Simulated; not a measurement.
# GeNH₃ (triplet): inputs that go wrong

3 inputs are run for GeNH₃ (triplet) as typed; the log has to tell whether the result can be used and what must change.

The runs use an electronic-structure code, Gaussian basis; the settings change from run to run.

20 further runs of the same task are left out: 1 for a known fault of the program, 8 that didn't finish, 11 set aside as unsound or not needed.

## (1) The system

The geometry is a PBE0/def2-TZVP stationary point (not a proven minimum). No spin-orbit coupling is included. The filled d shell of Ge may be among the frozen orbitals whatever the setting's name suggests; the logs give the count.

5 atoms, charge 0, spin multiplicity 3.

Atoms are counted from 1 here; the program's logs count them from 0.

Bond lengths: Ge1–N2 1.848 Å, Ge1–H3 1.560 Å, N2–H4 1.011 Å, N2–H5 1.011 Å. Angles: N2–Ge1–H3 112.8°, Ge1–N2–H4 116.0°, Ge1–N2–H5 116.0°, H4–N2–H5 109.5°.

## (2) Attempt 1

in.yaml reads:

```yaml
crystal:
  periodic: [false, false, false]
  atoms:
    - {symbol: Ge, position_ang: [0.000000, 0.044402, 0.330415]}
    - {symbol: N, position_ang: [0.000000, -0.159538, -1.505832]}
    - {symbol: H, position_ang: [0.000001, -1.318371, 1.090661]}
    - {symbol: H, position_ang: [0.825986, 0.167726, -1.988690]}
    - {symbol: H, position_ang: [-0.825986, 0.167724, -1.988690]}
basis:
  gaussian: {orbitals: STO-3G}
magnetization: {spin_polarized: false, initial_magnetization: 2}
correlation: {method: sc_nevpt2, electrons: all, active_space: {window: {electrons: 12, orbitals: 7}}}
output: {forces: true}
```

Launch:

```bash
> dft run in.yaml --threads 1 --pin off --events-out ev --progress --plain --max-ram 2393MiB
```

The program printed:

```text
Functional definition: HF
  name "HF"
  cite "Fock, Z. Phys. 61, 126 (1930) doi:10.1007/BF01340294"
  parent pbe
  exchange = exact_x
  correlation = 0
284 factors; integrals over basis functions are off by at most 2.6e-5 eV
mean field evaluation 1: about -57337.5578 eV, gradient 9.8e0 eV
mean field evaluation 2: about -57337.5977 eV, gradient 9.8e0 eV
mean field evaluation 4: about -57338.2638 eV, gradient 2.1e0 eV
mean field evaluation 8: about -57338.3144 eV, gradient 3.1e-2 eV
mean field -57338.31445405 eV, -2107.1441908810 hartree, gradient 2.6e-6 eV, S^2 2.000000; 0 other end points of the search recorded, 0 dependent functions left out
reference -57338.31445405 eV, -2107.1441908810 hartree; 22, 20 occupied and 4, 6 virtual orbitals, 284 factors
state -57338.31732741 eV, -2107.1442964751 hartree
state -57338.31732741 eV, -2107.1442964751 hartree; corrected -57339.90336438 eV, -2107.2025822586 hartree
the calculation of the forces begins
Error: an active orbital is full or empty, and SC-NEVPT2 has no forces then: leave it out of the active space
```

Wall time 0.36 s (1 thread of Arm Neoverse V1, shared host).

Diagnosis: The run stopped with an error. It says: «an active orbital is full or empty, and SC-NEVPT2 has no forces then: leave it out of the active space». Cure: drop the forces, or choose an active space whose orbitals are all partly filled.

## (3) Attempt 2

in.yaml reads:

```yaml
crystal:
  periodic: [false, false, false]
  atoms:
    - {symbol: Ge, position_ang: [0.000000, 0.044402, 0.330415]}
    - {symbol: N, position_ang: [0.000000, -0.159538, -1.505832]}
    - {symbol: H, position_ang: [0.000001, -1.318371, 1.090661]}
    - {symbol: H, position_ang: [0.825986, 0.167726, -1.988690]}
    - {symbol: H, position_ang: [-0.825986, 0.167724, -1.988690]}
basis:
  gaussian: {orbitals: cc-pVDZ}
magnetization: {spin_polarized: false, initial_magnetization: 2}
hamiltonian: {xc: pbe}
correlation: {method: sc_nevpt2, electrons: outside_noble_gas, active_space: {window: {electrons: 4, orbitals: 4}}}
```

Same command.

The program printed:

```text
Error: invalid value for `correlation.active_space`: it starts from restricted Hartree–Fock orbitals; set hamiltonian.xc: hf without magnetization.spin_polarized
```

It took 0.03 s on 1 thread of Arm Neoverse V1, shared host.

**Diagnosis.** The run was refused. An active space is asked on a functional's orbitals. Cure: start from Hartree-Fock.

## (4) Attempt 3

in.yaml reads:

```yaml
crystal:
  periodic: [false, false, false]
  atoms:
    - {symbol: Ge, position_ang: [0.000000, 0.044402, 0.330415]}
    - {symbol: N, position_ang: [0.000000, -0.159538, -1.505832]}
    - {symbol: H, position_ang: [0.000001, -1.318371, 1.090661]}
    - {symbol: H, position_ang: [0.825986, 0.167726, -1.988690]}
    - {symbol: H, position_ang: [-0.825986, 0.167724, -1.988690]}
basis:
  gaussian: {orbitals: cc-pVDZ}
magnetization: {spin_polarized: true, initial_magnetization: 10}
correlation: {method: ccsd_t, electrons: outside_noble_gas}
accuracy: high
```

Launched as before.

The program printed, shortened:

```text
Functional definition: HF
  name "HF"
  cite "Fock, Z. Phys. 61, 126 (1930) doi:10.1007/BF01340294"
  parent pbe
[...]
1220 factors; integrals over basis functions are off by at most 4.4e-9 eV
[...]
mean field -57961.83946137 eV, -2130.0583122596 hartree, gradient 1.2e-8 eV, S^2 30.004894; 0 other end points of the search recorded, 0 dependent functions left out
15 core orbitals not correlated: weight in the atoms' cores, before any rotation towards them, 0.965 or more for the frozen orbitals, at most 0.034 for the correlated occupied ones
reference -57961.83946137 eV, -2130.0583122596 hartree; 11, 1 occupied and 30, 40 virtual orbitals, 1220 factors
second order -3.00274761 eV of doubles, -0.00000000 eV of singles
cycle   1  -3.47962498 eV  change   -4.8e-1 eV  update   4.4e-2
[...]
cycle  18  -3.63428784 eV  change  -6.8e-10 eV  update  8.0e-10
perturbative correction -0.05776093 eV, -0.0021226749 hartree
Total energy: -57965.53151014 eV, -2130.1939925493 hartree
```

Wall time 3.4 s (1 thread of Arm Neoverse V1, shared host).

**Diagnosis.** The run converged, which proves nothing about the input. Far too many unpaired electrons are asked for. Its energy belongs to the state of multiplicity 11, not to the triplet that was meant. To mend it, set initial_magnetization to that of the wanted state.

## (5) Summary

```csv
attempt,level,ended,cause,time
1,"NEVPT2(12,7)/STO-3G",stopped by an error,"an active orbital is full or empty, and SC-NEVPT2 has no forces then: leave it out of the active space",0.36 s
2,"NEVPT2(4,4)/cc-pVDZ",refused,an active space is asked on a functional's orbitals,0.03 s
3,CCSD(T) on UHF/cc-pVDZ,converged,far too many unpaired electrons are asked for,3.4 s
```

1 stopped by an error, 1 refused, 1 converged. The input that converges on a wrong geometry or spin is the dangerous one: no error points at it, so geometry and ⟨S²⟩ have to be checked.
